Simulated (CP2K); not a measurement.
## Ge2W under changes of volume

One of the cells (15.049 Å³/atom); the others are scaled copies at fixed shape and fractional positions:

```
W Ge
1.0
     4.72106    0.00000    0.00000
     2.38633    4.07355    0.00000
    -3.55370   -2.03678    2.34759
W Ge
1 2
Direct
  0.00000 0.00000 0.00000
  0.66670 0.66670 0.00000
  0.33330 0.33330 0.00000
```

```yaml
Program: CP2K 2026.2
Functional: PBEsol
Potentials_or_basis: POTENTIAL_UZH W GTH-PBE-q14, Ge GTH-PBE-q4; TZVP-MOLOPT-PBE-GTH basis
Density_cutoff: 6123 eV
k_mesh: 11 × 11 × 11
Occupations: fermi-dirac, width 0.05 eV
Spin: no spin polarisation
```

```csv
volume (Å³/atom),energy over the lowest point (meV/atom),pressure (GPa),largest force (eV/Å)
14.146,53.78,16.7,0.572
14.447,27.51,11.5,0.601
14.748,10.41,6.9,0.627
15.049,1.53,2.7,0.650
15.350,0.00,-1.0,0.671
15.651,5.06,-4.3,0.691
15.952,?,?,?
```

**Question.** What does the run at 15.952 Å³/atom give?

**Answer.** Energy over the lowest point 16.02 meV/atom; pressure -7.3 GPa; largest force 0.708 eV/Å.

Worked out: A Birch-Murnaghan fit of order 3 (a polynomial in V^(-2/3)) to the other rows has its minimum at 15.27 Å³/atom with B0 = V·E''(V) = 183 GPa and B' = 4.6 at fixed shape and positions, which overstates the stiffness. It gives 16.02 meV/atom at 15.952 Å³/atom, against the run's 16.02, and -dE/dV = -7.3 GPa, against -7.3.

Energies are extrapolated to zero smearing.

Caveats: the potentials were made for another functional, which shifts forces and pressure; the cell's inner coordinates are idealised or old, which leaves forces on the atoms; the basis of atomic orbitals isn't converged, which shifts pressures, moduli and gaps.

Time and hardware: 7 timed runs behind this (PBEsol single point; inputs of 3 atoms) took 81 s to 1.7 min of wall time each (median 93 s), on one thread of Arm Neoverse V2. Launch command: `OMP_NUM_THREADS=1 cp2k.psmp -i ge2w_eos.inp -o ge2w_eos.out`. The hosts were shared with other jobs.
